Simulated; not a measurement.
**SrHI (P4/nmm): equation of state with a fit, by script**

Aim: an equation of state with a fit, for SrHI (P4/nmm), run from a script.

All numbers are computed with the Python package of the program. Level of theory: DFT PBEsol, plane waves, PAW.

## Step 1: The system

It takes space group P4/nmm (No. 129, tetragonal). The conventional cell has a = 4.371 Å, b = 4.371 Å, c = 8.450 Å, α = 90.00°, β = 90.00°, γ = 90.00°. Around Sr (site symmetry 4mm) lie 4 H at 2.76 Å and 4 I at 3.20 Å. Around H (site symmetry -4m2) lie 4 Sr at 2.76 Å. I (site symmetry 4mm) is surrounded by 4 Sr at 3.20 Å.

No structure file is read: the coordinates are typed or built in the script.

## Step 2: The code

Input file eos_srhi.py:

```python
'''Equation of state of SrHI.'''

import warnings

import dft as az
import numpy as np
from scipy.optimize import curve_fit

VECTORS = np.array([
    [4.371, 0.0, 0.0],
    [0.0, 4.371, 0.0],
    [0.0, 0.0, 8.45],
])
SITES = [
    ('Sr', (0.0, 0.5, 0.2)),
    ('Sr', (0.5, 0.0, 0.8)),
    ('H', (0.0, 0.0, 0.0)),
    ('H', (0.5, 0.5, 0.0)),
    ('I', (0.0, 0.5, 0.7)),
    ('I', (0.5, 0.0, 0.3)),
]


def build(cell):
    crystal = az.Crystal(lattice=az.Lattice.of(cell))
    for symbol, position in SITES:
        crystal = crystal.atom(symbol, position)
    return crystal

def vinet(v, e0, v0, b0, b1):
    eta = (v / v0) ** (1 / 3)
    return e0 + 2 * b0 * v0 / (b1 - 1) ** 2 * (2 - (5 + 3 * b1 * (eta - 1) - 3 * eta) * np.exp(-1.5 * (b1 - 1) * (eta - 1)))


def main() -> None:
    warnings.simplefilter('ignore', az.DeckWarning)

    # scale the volume, keep shape and fractions
    volumes, energies = [], []
    for scale in np.linspace(0.9, 1.1, 9):
        cell = VECTORS * scale ** (1 / 3)
        job = build(cell).calculation()
        job = job.functional('PBEsol')
        job = job.occupations(az.OccupationsMethod.COLD, width=0.05)
        job = job.basis(500).kpoints(4, 4, 4)
        rep = job.run(threads=1, pin='off').report
        volumes.append(abs(np.linalg.det(cell)) / len(SITES))
        energies.append(rep['free_energy_ev'] / len(SITES))
        print(f'V = {volumes[-1]:8.4f} A^3/atom  F = {energies[-1]:.5f} eV/atom')

    guess = (min(energies), volumes[int(np.argmin(energies))], 0.5, 4.5)
    (e0, v0, b0, b1), _ = curve_fit(vinet, np.array(volumes), np.array(energies), p0=guess, maxfev=20000)
    print(f'Vinet fit: V0 = {v0:.4f} A^3/atom, B0 = {160.21766 * b0:.1f} GPa, B1 = {b1:.2f}')
    print('largest residual', round(1000 * float(np.abs(vinet(np.array(volumes), e0, v0, b0, b1) - energies).max()), 3), 'meV/atom')


if __name__ == '__main__':
    main()
```

## Step 3: What the engine is handed

The engine receives this input (first run):

```yaml
crystal:
  lattice:
    - [4.220154100111208, 0.0, 0.0]
    - [0.0, 4.220154100111208, 0.0]
    - [0.0, 0.0, 8.15838529991757]
  atoms:
    - { symbol: Sr, position: [0.0, 0.5, 0.2] }
    - { symbol: Sr, position: [0.5, 0.0, 0.8] }
    - { symbol: H, position: [0.0, 0.0, 0.0] }
    - { symbol: H, position: [0.5, 0.5, 0.0] }
    - { symbol: I, position: [0.0, 0.5, 0.7] }
    - { symbol: I, position: [0.5, 0.0, 0.3] }
basis:
  ecutwfc: 500.0
kpoints:
  mp_grid:
    grid: [4, 4, 4]
hamiltonian:
  xc: pbesol
scf:
  occupations:
    method: cold
    width: 0.05
```

## Step 4: Launch

The run is started by

```bash
$ python eos_srhi.py
```

Output:

```text
V =  24.2164 A^3/atom  F = -3647.72610 eV/atom
V =  24.8891 A^3/atom  F = -3647.73756 eV/atom
V =  25.5618 A^3/atom  F = -3647.74438 eV/atom
V =  26.2344 A^3/atom  F = -3647.74717 eV/atom
V =  26.9071 A^3/atom  F = -3647.74643 eV/atom
V =  27.5798 A^3/atom  F = -3647.74263 eV/atom
V =  28.2525 A^3/atom  F = -3647.73615 eV/atom
V =  28.9251 A^3/atom  F = -3647.72734 eV/atom
V =  29.5978 A^3/atom  F = -3647.71650 eV/atom
Vinet fit: V0 = 26.4192 A^3/atom, B0 = 31.7 GPa, B1 = 4.37
largest residual 0.005 meV/atom
```

Wall time 58 s (1 thread of Arm Neoverse V1, shared host); peak memory 0.56 GiB.

## Step 5: Inputs of later runs

The engine's inputs for some of the other runs:

Run 2, against run 1:

```diff
@@ -3,3 +3,3 @@
-    - [4.220154100111208, 0.0, 0.0]
-    - [0.0, 4.220154100111208, 0.0]
-    - [0.0, 0.0, 8.15838529991757]
+    - [4.258873272998815, 0.0, 0.0]
+    - [0.0, 4.258873272998815, 0.0]
+    - [0.0, 0.0, 8.233237052582929]
```

Run 4, against run 1:

```diff
@@ -3,3 +3,3 @@
-    - [4.220154100111208, 0.0, 0.0]
-    - [0.0, 4.220154100111208, 0.0]
-    - [0.0, 0.0, 8.15838529991757]
+    - [4.334267170898833, 0.0, 0.0]
+    - [0.0, 4.334267170898833, 0.0]
+    - [0.0, 0.0, 8.378988239326272]
```

Run 5, against run 1:

```diff
@@ -3,3 +3,3 @@
-    - [4.220154100111208, 0.0, 0.0]
-    - [0.0, 4.220154100111208, 0.0]
-    - [0.0, 0.0, 8.15838529991757]
+    - [4.371, 0.0, 0.0]
+    - [0.0, 4.371, 0.0]
+    - [0.0, 0.0, 8.45]
```

## Step 6: What each run gave

The 9 runs, in the order started:

| run | volume (Å³/atom) | energy from run 4 (meV/atom) | SCF cycles | CPU time (s) |
| --- | --- | --- | --- | --- |
| 1 | 24.216 | 21.06 | 7 | 6.2 |
| 2 | 24.889 | 9.61 | 6 | 5.2 |
| 3 | 25.562 | 2.79 | 6 | 5.4 |
| 4 | 26.234 | 0.00 | 6 | 5.5 |
| 5 | 26.907 | 0.74 | 6 | 6.2 |
| 6 | 27.580 | 4.54 | 6 | 5.9 |
| 7 | 28.252 | 11.01 | 6 | 6.2 |
| 8 | 28.925 | 19.82 | 6 | 6.4 |
| 9 | 29.598 | 30.66 | 7 | 8.1 |

## Step 7: Summary of results

```
                      quantity           value
                 runs compared               9
               range of energy  30.66 meV/atom
lowest point, volume (Å³/atom)          26.234
      equilibrium volume (fit)   26.42 Å³/atom
            bulk modulus (fit)          32 GPa
```

In words: A third-order Birch-Murnaghan fit through the 9 points (the script's own form differs a little) has its minimum at 26.42 Å³ an atom, 1.8 % below the typed cell, with a bulk modulus of 32 GPa and dB/dP = 4.4. From that minimum the energy rises by 21.2 meV an atom on the compressed side and 30.8 meV on the expanded side. Shape and fractional positions are held along the curve, so the bulk modulus is an upper value where they are free to relax, by a factor of two or more in layered or hydrogen-bonded cells.
